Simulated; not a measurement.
# SiWSN2: from a guess to a relaxed structure, part 3 of 3

The task: take a trial cell of SiWSN2 to zero force and stress.

DFT PBE, scalar-relativistic, plane waves, PAW.

**5. Relaxing again on a mesh for the new cell**

Input file input.yaml:

```yaml
crystal:
  lattice:
    - [3.4163264471, 0.0, 0.0]
    - [0.0, 3.4163264471, 0.0]
    - [0.0, 0.0, 5.9531113784]
  atoms:
    - { symbol: Si, position: [0.5, 0.5, 0.5] }
    - { symbol: W, position: [0.5, 0.5, 0.0], spin: -0.63 }
    - { symbol: S, position: [0.0, 0.0, 0.0] }
    - { symbol: "N", position: [0.5, 0.0, 0.5] }
    - { symbol: "N", position: [0.0, 0.5, 0.5] }
basis:
  ecutwfc: 420
kpoints:
  mp_grid: { grid: [12, 12, 6] }
hamiltonian:
  xc: pbe
scf:
  occupations: { method: gaussian, width: 0.1 }
output:
  forces: true
  stress: true
  eigenvalues: true
  populations: true
  write_density: true
  write_potential: true
  elf: true
  volumetric_format: npy
magnetization:
  spin_polarized: true
relax:
  adjacent_minimum: "off"
  f_tol: 0.01
  max_steps: 80
  cell: { stress_tol: 0.05 }
```

Started as:

```sh
$ dft run input.yaml --threads 1 --pin off --max-ram 2048MiB --backend cpu --events-out ev --progress --plain --runs-dir out
```

Log:

```text
Warning: RAYON_NUM_THREADS=1 ignored (pool sized by the plan → 1); use --threads N
Engine: dft, aarch64-unknown-linux-gnu
Pseudopotentials: kind: paw
Pseudopotential: Si, paw, valence charge 4, recommended cutoff 420 eV (normal), Si.paw
Pseudopotential: W, paw, valence charge 14, recommended cutoff 420 eV (normal), W.paw
Pseudopotential: S, paw, valence charge 6, recommended cutoff 420 eV (normal), S.paw
Pseudopotential: N, paw, valence charge 5, recommended cutoff 420 eV (normal), N.paw
Functional definition: PBE
  parameter kappa = 0.804
  parameter beta = 0.06672455060314922
  exchange = pbe_x(kappa = kappa, mu = beta*pi^2/3)
  correlation = pbe_c(beta = beta)
Crystal: 5 atoms, lattice volume = 69.480 Å³
Basis set: ecut = 420 eV, 1359 PW (Γ), exchange–correlation on 48×48×80 points (8 copies of the dense FFT grid, shifted against one another)
Bands: 23, of which v1, the nominal top of the filled ones, is band 17 counted from 1 (16 counted from 0)
Symmetry: 16 space group operations
Space group: P4/mmm (ITA 123), of the structure as read, at distance tolerance 4.1e-5 Å
Magnetic group: BNS 123.339 (UNI 999), of the structure as read, at distance tolerance 4.1e-5 Å
k-points: 112 of 864
Non-local potential: Si, projectors of the file, l = 0: 2, l = 1: 2, l = 2: 2
Non-local potential: W, projectors of the file, l = 0: 3, l = 1: 2, l = 2: 2, l = 3: 1
Non-local potential: S, projectors of the file, l = 0: 2, l = 1: 2, l = 2: 2
Non-local potential: N, projectors of the file, l = 0: 2, l = 1: 2, l = 2: 1
PAW form: soft (Blöchl's): semilocal exchange-correlation on the pseudo side does not see the compensation charge
PAW one-centre angular grid: Si, 110 points (default); XC on 64 Gauss nodes
PAW one-centre angular grid: W, 590 points (default); XC on 64 Gauss nodes
PAW one-centre angular grid: S, 110 points (default); XC on 64 Gauss nodes
PAW one-centre angular grid: N, 110 points (default); XC on 64 Gauss nodes
Initial density: superposition of atomic densities (chi_scale 0.1, normalization cell, long waves kept (reshape's long-wave potential 0.23 eV rms))
Starting moments: Σ|m| = 0.63 μB on 1 of 5 sites
Initial wavefunctions: pseudopotential atomic-orbital guess
Functional: x = pbe(κ = 0.804, μ = 0.2195149727645171), c = pbe(β = 0.06672455060314922)
SCF iter   1: F=—  HF=-12688.783194 eV  |F-HF|=—  |Δ(HF+E_count)|=         —  Δρ=6.59e-2 (↑6.31e-2 ↓6.59e-2)  dr2=2.49e1  dr2_m=5.87e-3  M=-0.562 μB ∫|m|=0.588 μB  β_m=0.30  ethr=3.10e-3  ⟨swp⟩=6.0  Hψ=26342  notcnv=0
Mixer restart at iter 1: flushing history
preconditioner: auto → Kerker (q_TF=auto, 2.422 Å⁻¹)  [metal: Δε(μ)=0.002 eV  Ē_g=9.210 eV  σ=0.100 eV  W_gap=0.01  n_scr=16 (ndim 8)  ℏωp=22.7 eV  f_vac=0.000  D(μ)=4.43/eV (n_scr^D=46)]
spin=Collinear: Kerker preconditioning applied to the charge; magnetization (m = ρ↑ − ρ↓) channel mixes plain (no charge-response kernel on spin).
SCF iter   2: F=—  HF=-12686.359674 eV  |F-HF|=—  |Δ(HF+E_count)|=    2.42e0  Δρ=2.76e-2 (↑2.57e-2 ↓2.76e-2)  dr2=2.60e0  dr2_m=8.00e-3  M=-0.556 μB ∫|m|=0.592 μB  β_m=0.36  ethr=3.10e-3  ⟨swp⟩=2.9  Hψ=11229  notcnv=0  defer=195
SCF iter   3: F=—  HF=-12685.975577 eV  |F-HF|=—  |Δ(HF+E_count)|=   3.84e-1  Δρ=1.64e-2 (↑1.61e-2 ↓1.64e-2)  dr2=4.46e-1  dr2_m=3.43e-3  M=-0.602 μB ∫|m|=0.627 μB  β_m=0.61  ethr=3.10e-3  ⟨swp⟩=2.1  Hψ=7699  notcnv=0  defer=166
SCF iter   4: F=—  HF=-12686.052412 eV  |F-HF|=—  |Δ(HF+E_count)|=   7.68e-2  Δρ=7.27e-3 (↑6.98e-3 ↓7.27e-3)  dr2=2.88e-1  dr2_m=2.28e-3  M=-0.692 μB ∫|m|=0.718 μB  β_m=0.81  ethr=1.31e-3  ⟨swp⟩=2.4  Hψ=9086  notcnv=0  defer=171
SCF iter   5: F=—  HF=-12686.062652 eV  |F-HF|=—  |Δ(HF+E_count)|=         —  Δρ=4.28e-3 (↑3.66e-3 ↓4.28e-3)  dr2=1.56e-2  dr2_m=8.12e-3  M=-0.909 μB ∫|m|=0.941 μB  β_m=0.81  ethr=8.48e-4  ⟨swp⟩=2.1  Hψ=7882  notcnv=0  defer=162
Mixer restart at iter 5: flushing history
SCF iter   6: F=—  HF=-12686.062858 eV  |F-HF|=—  |Δ(HF+E_count)|=   2.05e-4  Δρ=2.60e-3 (↑2.21e-3 ↓2.60e-3)  dr2=7.77e-3  dr2_m=2.45e-3  M=-0.983 μB ∫|m|=1.025 μB  β_m=0.90  ethr=4.58e-5  ⟨swp⟩=2.7  Hψ=8015  notcnv=0  defer=162
SCF iter   7: F=—  HF=-12686.065573 eV  |F-HF|=—  |Δ(HF+E_count)|=   2.72e-3  Δρ=2.04e-3 (↑2.04e-3 ↓1.69e-3)  dr2=5.68e-3  dr2_m=1.41e-3  M=-1.053 μB ∫|m|=1.102 μB  β_m=0.95  ethr=2.28e-5  ⟨swp⟩=2.0  Hψ=8083  notcnv=0  defer=162
SCF iter   8: F=—  HF=-12686.066504 eV  |F-HF|=—  |Δ(HF+E_count)|=         —  Δρ=9.17e-4 (↑8.51e-4 ↓9.17e-4)  dr2=6.94e-5  dr2_m=4.86e-4  M=-1.148 μB ∫|m|=1.209 μB  β_m=0.95  ethr=1.67e-5  ⟨swp⟩=2.4  Hψ=8310  notcnv=0  defer=161
Mixer restart at iter 8: flushing history
SCF iter   9: F=—  HF=-12686.066617 eV  |F-HF|=—  |Δ(HF+E_count)|=   1.13e-4  Δρ=4.53e-4 (↑4.52e-4 ↓4.53e-4)  dr2=3.49e-5  dr2_m=1.27e-4  M=-1.168 μB ∫|m|=1.231 μB  β_m=0.97  ethr=2.04e-7  ⟨swp⟩=2.0  Hψ=9220  notcnv=0  defer=160
SCF iter  10: F=—  HF=-12686.066632 eV  |F-HF|=—  |Δ(HF+E_count)|=   1.54e-5  Δρ=1.09e-4 (↑8.80e-5 ↓1.09e-4)  dr2=1.44e-5  dr2_m=2.66e-6  M=-1.186 μB ∫|m|=1.253 μB  β_m=0.96  ethr=1.03e-7  ⟨swp⟩=2.3  Hψ=9099  notcnv=0  defer=160
SCF iter  11: F=—  HF=-12686.067105 eV  |F-HF|=—  |Δ(HF+E_count)|=   4.73e-4  Δρ=5.23e-5 (↑5.23e-5 ↓2.40e-5)  dr2=6.30e-6  dr2_m=4.73e-7  M=-1.189 μB ∫|m|=1.256 μB  β_m=0.98  ethr=4.24e-8  ⟨swp⟩=2.0  Hψ=8348  notcnv=0  defer=157
SCF iter  12: F=—  HF=-12686.067106 eV  |F-HF|=—  |Δ(HF+E_count)|=   5.70e-7  Δρ=2.41e-5 (↑2.41e-5 ↓2.04e-5)  dr2=6.61e-7  dr2_m=2.85e-7  M=-1.190 μB ∫|m|=1.257 μB  β_m=0.99  ethr=1.85e-8  ⟨swp⟩=2.0  Hψ=6221  notcnv=0  defer=157
SCF iter  13: F=—  HF=-12686.067106 eV  |F-HF|=—  |Δ(HF+E_count)|=   2.25e-7  Δρ=1.42e-5 (↑5.79e-6 ↓1.42e-5)  dr2=1.44e-7  dr2_m=5.36e-8  M=-1.191 μB ∫|m|=1.259 μB  β_m=1.00  ethr=1.94e-9  ⟨swp⟩=2.0  Hψ=8849  notcnv=0  defer=157
SCF iter  14: F=—  HF=-12686.067106 eV  |F-HF|=—  |Δ(HF+E_count)|=   5.76e-8  Δρ=4.85e-6 (↑1.90e-6 ↓4.85e-6)  dr2=1.33e-8  dr2_m=6.62e-9  M=-1.191 μB ∫|m|=1.259 μB  β_m=1.00  ethr=4.23e-10  ⟨swp⟩=2.5  Hψ=8293  notcnv=0  defer=157
SCF iter  15: F=—  HF=-12686.067106 eV  |F-HF|=—  |Δ(HF+E_count)|=   4.24e-9  Δρ=8.16e-7 (↑8.16e-7 ↓4.69e-7)  dr2=6.60e-10  dr2_m=2.21e-10  M=-1.191 μB ∫|m|=1.259 μB  β_m=1.00  ethr=3.90e-11  ⟨swp⟩=2.1  Hψ=8831  notcnv=0  defer=157
SCF iter  16: F=-12686.067106 eV  HF=-12686.067106 eV  |F-HF|=0.00e0  |Δ(HF+E_count)|=  3.02e-10  Δρ=1.07e-7 (↑1.07e-7 ↓7.74e-8)  dr2=1.30e-11  dr2_m=3.88e-12  M=-1.191 μB ∫|m|=1.259 μB  ethr=1.94e-12  ⟨swp⟩=8.7  Hψ=29250  notcnv=0
SCF 1 converged in 16 iterations: F = -12686.067106 eV  dr2 = 1.30e-11
relax step   1: F+E_penalty+E_count = -12686.06710600 eV  Δ(F+E_penalty+E_count) = +0.000e0 eV  max|allowed force component| = 1.341e-29 eV/Å  Δτ_max = 0.0000 Å  P = -0.085 GPa  Ω = 69.480 Å³  (16 SCF iters, accepted)
[... 16 lines left out ...]
relax step   2: F+E_penalty+E_count = -12686.06692120 eV  Δ(F+E_penalty+E_count) = +1.848e-4 eV  max|allowed force component| = 9.235e-29 eV/Å  Δτ_max = 0.0000 Å  P = -0.148 GPa  Ω = 69.632 Å³  energy of the carried Pulay correction = -2.760e-4 eV  (8 SCF iters, dr2 threshold 9.97e-8 eV, accepted)
[... 13 lines left out ...]
relax step   3: F+E_penalty+E_count = -12686.06706925 eV  Δ(F+E_penalty+E_count) = -1.480e-4 eV  max|allowed force component| = 5.522e-30 eV/Å  Δτ_max = 0.0000 Å  P = +0.115 GPa  Ω = 69.546 Å³  energy of the carried Pulay correction = -1.393e-4 eV  (8 SCF iters, dr2 threshold 1.05e-7 eV, accepted)
[... 13 lines left out ...]
relax step   4: F+E_penalty+E_count = -12686.06703182 eV  Δ(F+E_penalty+E_count) = +3.743e-5 eV  max|allowed force component| = 1.023e-28 eV/Å  Δτ_max = 0.0000 Å  P = -0.000 GPa  Ω = 69.582 Å³  energy of the carried Pulay correction = -1.949e-4 eV  (8 SCF iters, dr2 threshold 6.52e-8 eV, accepted)
[... 13 lines left out ...]
relax step   5: F+E_penalty+E_count = -12686.06717053 eV  Δ(F+E_penalty+E_count) = -1.387e-4 eV  max|allowed force component| = 1.038e-28 eV/Å  Δτ_max = 0.0000 Å  P = +0.004 GPa  Ω = 69.582 Å³  stress off target by 1.16e-2 GPa  SCF on the basis re-selected at this cell (its energy is not comparable with the rows above)  (8 SCF iters)
basis re-selected at this cell: Δ(F+E_penalty+E_count) = -1.387e-4 eV, ΔP = +0.004 GPa vs the last step (what re-selecting the basis moved, of the pressure what is left beyond the Pulay correction that the steps carried, after the strain that the cell walked since its last selection, with what the two solves' SCF thresholds leave and, on support functions, any second-order correction that the steps lacked; it is no measure of the basis error at this ecutwfc). This SCF's stress stands 1.16e-2 GPa from its target on what of the cell is left free (relax.cell.stress_tol is 5.00e-2 GPa) and its largest allowed force component is 1.04e-28 eV/Å (relax.f_tol is 1.00e-2 eV/Å): within both
SCF converged after 8 iterations
Magnetization: -1.1836 μB (16.4082 up, 17.5918 down)
Absolute magnetization: 1.2505 μB (∫|ρ↑−ρ↓|, with the PAW one-centre terms)
Spin contamination: 0.0121 ħ² per cell (⟨S²⟩ above its minimum at these occupations)
Per-site moments (μB) at R_I (Å): [(0.0017080387321710031, 0.704262243503233), (-0.5931827659175217, 0.9959772162295754), (0.023594861138593163, 0.9959772162295754), (-0.09412493256445706, 0.704262243503233), (-0.09412493256445721, 0.704262243503233)]
Free energy (F): -12686.067171 eV
Harris-Foulkes:  -12686.067171 eV  (|F-HF|=3.64e-12)
Internal energy: -12686.049417 eV  (E = F + TS)
E sigma→0 (E₀):  -12686.058294 eV
Entropy (-TS):   -0.017754 eV (-3.551 meV/atom)
Fermi energy:    10.287219 eV
--- Per-component energies (eV) ---
  E_band       = -197.850616
  E_kinetic    = 861.615040
  E_local      = -1616.720808  (includes V_loc(G=0)·N_el)
  E_nonlocal   = 148.286929
  E_hartree    = 551.396794
  E_xc         = -536.824315
  E_vxc        = -522.491082  (∫ρ·V_xc dr)
  E_paw        = -9930.608849  (= ΣΔE_a)
  E_vpaw       = -171.334324  (= ΣTr[D̂ρ^β])
  E_aug_tail   = 0.000113  (compensation charges beyond the density's cutoff)
  E_ewald      = -2163.194321
  E_smearing   = -0.017754  (= −TS)
  E_closure    = 0.000000  (closes the sum)
  Σ components = -12686.067171   (vs F -12686.067171, Δ=0.00e0)
--- Forces (eV/Å), atoms counted from 1 ---
  atom   1  Si    -0.00000000    -0.00000000     0.00000000
  atom   2  W      0.00000000    -0.00000000    -0.00000000
  atom   3  S      0.00000000     0.00000000     0.00000000
  atom   4  N     -0.00000000    -0.00000000     0.00000000
  atom   5  N     -0.00000000     0.00000000     0.00000000
  max |Σ_I F_I| component: 3.33e-28 eV/Å
--- Stress (GPa, compression-positive) ---
       -0.000058      -0.000000       0.000000
       -0.000000      -0.000058       0.000000
        0.000000       0.000000       0.011576
  P = ⅓ Tr σ = 0.0038 GPa (0.038 kbar)
--- Band table (eV; the first three rows and the last of 224) ---
  k-point 0 ↑: bands = ["-64.1151", "-28.4811", "-28.4811", "-27.8901", "-7.0054", "-5.0337", "-1.7352", "3.6648", "3.6648", "4.0680", "6.6993", "7.1626", "7.1626", "7.9925", "8.8049", "9.0916", "10.2923", "10.6756", "10.6756", "10.9498", "10.9498", "12.9132", "15.5753"]
  k-point 1 ↑: bands = ["-64.1151", "-28.4811", "-28.4811", "-27.8902", "-6.9895", "-5.0597", "-1.7347", "3.6627", "3.6627", "4.1816", "6.6808", "7.1559", "7.1559", "7.3503", "9.0918", "9.5172", "10.3322", "10.7078", "10.7078", "10.9537", "10.9537", "12.8946", "14.8984"]
  k-point 2 ↑: bands = ["-64.1151", "-28.4811", "-28.4811", "-27.8902", "-6.9565", "-5.1129", "-1.7335", "3.6588", "3.6588", "4.4685", "6.5764", "6.6446", "7.1428", "7.1428", "9.0921", "10.4116", "10.5337", "10.7668", "10.7668", "10.9683", "10.9683", "12.7727", "13.8609"]
  k-point 111 ↓: bands = ["-64.4650", "-28.9893", "-28.9893", "-28.5042", "-4.2477", "-4.2477", "-4.1552", "-0.4227", "4.7232", "4.7232", "4.8502", "7.8420", "8.0773", "8.3447", "8.3447", "8.3898", "8.3898", "8.6319", "10.8135", "11.5356", "12.5681", "12.6307", "15.0344"]
--- Relaxed structure (4 steps of the walk, 4 accepted, 1 SCFs on fresh bases) ---
  F+E_penalty+E_count = -12686.06717053 eV   max|allowed force component| = 1.038e-28 eV/Å   (the final SCF, on the basis selected at the relaxed cell)
  cell:  # Å, volume = 69.5815 Å³
    - [3.414604816985372, 2.000578591270431e-35, 0.0]
    - [2.000578591270431e-35, 3.414604816985372, 0.0]
    - [0.0, 0.0, 5.967782238189367]
  atoms:
    - { symbol: Si, position: [0.5, 0.5, 0.5000000000000001] }
    - { symbol: W, position: [0.5, 0.5, 0.0] }
    - { symbol: S, position: [4.319511743136221e-37, -2.7612531505461055e-38, 0.0] }
    - { symbol: N, position: [0.5, 5.862286673199886e-38, 0.5000000000000001] }
    - { symbol: N, position: [5.10960863372084e-38, 0.5, 0.5000000000000001] }
--- Löwdin populations: 5 sites ---
  site symbol       q [e]    m [muB]
     0     Si      2.7917     0.0158
     1      W     13.5890    -0.9641
     2      S      6.0330     0.0505
     3      N      5.6176    -0.1366
     4      N      5.6176    -0.1366
  spilling = 0.010329 (of n_electrons = 34.000000)
```

Run time: 2.3 min. Hardware: 1 thread of Arm Neoverse V1, shared host; peak memory 0.56 GiB.

Step by step:

```
step  E - E(step 1) (eV/cell)  largest force component (eV/Å)  pressure (GPa)  volume (Å³)
   1                   0.0000                          0.0000           -0.08        69.48
   2                   0.0002                          0.0000           -0.15        69.63
   3                   0.0000                          0.0000            0.12        69.55
   4                   0.0001                          0.0000            0.00        69.58
   5                  -0.0001                          0.0000            0.00        69.58
```

Step 1 is the start. Step 5 repeats the geometry before it on a plane-wave basis chosen anew for that cell, so its energy need not be comparable with the rows above.

|  | before | after | change |
| --- | --- | --- | --- |
| a (Å) | 3.416 | 3.415 | -0.1 % |
| b (Å) | 3.416 | 3.415 | -0.1 % |
| c (Å) | 5.953 | 5.968 | +0.2 % |
| volume (Å³/atom) | 13.90 | 13.92 | +0.1 % |
| shortest distance (Å) | 1.708 | 1.707 | -0.1 % |
| space group (0.01 Å) | P4/mmm | P4/mmm | same |

Forces and stress were held to the start's 16 operations: a distortion of lower symmetry was not tested.

Site by site:

```tsv
atom	moment in the atom's sphere (μB)	Löwdin electrons
Si1	0.00	2.79
W2	-0.59	13.59
S3	0.02	6.03
N4	-0.09	5.62
N5	-0.09	5.62
```

The Löwdin counts miss 0.35 of the 34 electrons, which the atomic orbitals do not span, so they are no charges.

Density in a lattice plane of the grid's cell (edges 3.41 and 5.97 Å, at 0.500 of the third edge), which holds Si and W and N.

Ten even steps from '0' (0.06 e/Å³) to '9' (5.01 e/Å³):
```
00013799973100
00001367631000
00000122210000
00000000000000
00000000000000
00000000000000
00000000000000
32110000000112
66421000001246
77521000001257
66421000001246
32110000000112
00000000000000
00000000000000
00000000000000
00000000000000
00000122210000
00001367631000
00013799973100
00014997994100
```
Columns run along the first of these edges and rows up along the second, over one cell in 14 and 20 even steps from the bottom left corner. Atoms in the plane (fractional): Si at (0.50, 0.50), W at (0.50, 0.00), N at (0.00, 0.50).

ELF in the same plane.

Values, 12 rows by 6 columns:
```
0.20 0.16 0.62 0.63 0.62 0.16
0.11 0.15 0.29 0.45 0.29 0.15
0.10 0.12 0.33 0.53 0.33 0.12
0.67 0.48 0.37 0.55 0.37 0.48
0.75 0.86 0.46 0.13 0.46 0.86
0.01 0.88 0.50 0.45 0.50 0.88
0.75 0.86 0.46 0.13 0.46 0.86
0.67 0.48 0.37 0.55 0.37 0.48
0.10 0.12 0.33 0.53 0.33 0.12
0.11 0.15 0.29 0.45 0.29 0.15
0.20 0.16 0.62 0.63 0.62 0.16
0.24 0.16 0.74 0.00 0.74 0.16
```
Columns run along the first of these edges and rows up along the second, over one cell in 6 and 12 even steps from the bottom left corner. Atoms in the plane (fractional): Si at (0.50, 0.50), W at (0.50, 0.00), N at (0.00, 0.50).

Both are smooth fields of the valence electrons: close to the nuclei they are not physical.

Spin density (up less down) in a lattice plane of the grid's cell (edges 3.41 and 5.97 Å, at 0.500 of the third edge), which holds Si and W and N.

Values in e/Å³, 12 rows by 6 columns:
```
 0.00 -0.03 -0.21 -0.11 -0.21 -0.03
 0.00 -0.02 -0.07 -0.07 -0.07 -0.02
 0.00  0.00 -0.02 -0.02 -0.02  0.00
-0.01  0.00  0.00  0.00  0.00  0.00
-0.12 -0.02  0.00  0.00  0.00 -0.02
-0.10 -0.01  0.00  0.00  0.00 -0.01
-0.12 -0.02  0.00  0.00  0.00 -0.02
-0.01  0.00  0.00  0.00  0.00  0.00
 0.00  0.00 -0.02 -0.02 -0.02  0.00
 0.00 -0.02 -0.07 -0.07 -0.07 -0.02
 0.00 -0.03 -0.21 -0.11 -0.21 -0.03
 0.00 -0.01 -0.07 -0.11 -0.07 -0.01
```
Columns run along the first of these edges and rows up along the second, over one cell in 6 and 12 even steps from the bottom left corner. Atoms in the plane (fractional): Si at (0.50, 0.50), W at (0.50, 0.00), N at (0.00, 0.50).

Outside the cores ELF peaks at 0.89 on the N–Si line, 0.8 Å from N; 0.84 in the shell around S, 0.8 Å from S; 0.58 on the Si–W line, 1.2 Å from Si.

**6. Results**

This closing draws on all 3 parts. Changes of volume or cell count from the first structure of part 1.

| quantity | value |
| --- | --- |
| symmetry at the end (tolerance 0.05 Å) | space group P4/mmm (No. 123) |
| conventional cell | a = 3.415 Å, b = 3.415 Å, c = 5.968 Å, α = 90.00°, β = 90.00°, γ = 90.00° |
| volume | 13.92 Å³/atom |
| energy over the elements (uncorrected; H, N, O, F and Cl as molecules) | +0.93 eV/atom |
| gap on the mesh | none (metal) |
| total moment | -1.18 μB/cell |

The space group P4/mmm (No. 123) is kept, and the volume per atom shrinks by 6.7 % from the first guess. The formation energy is positive, so the separate elements lie lower. No finished test with a distortion of lower symmetry is shown, so the end may be a saddle point. Spin-orbit coupling is left out for W. Other magnetic orders were not searched.
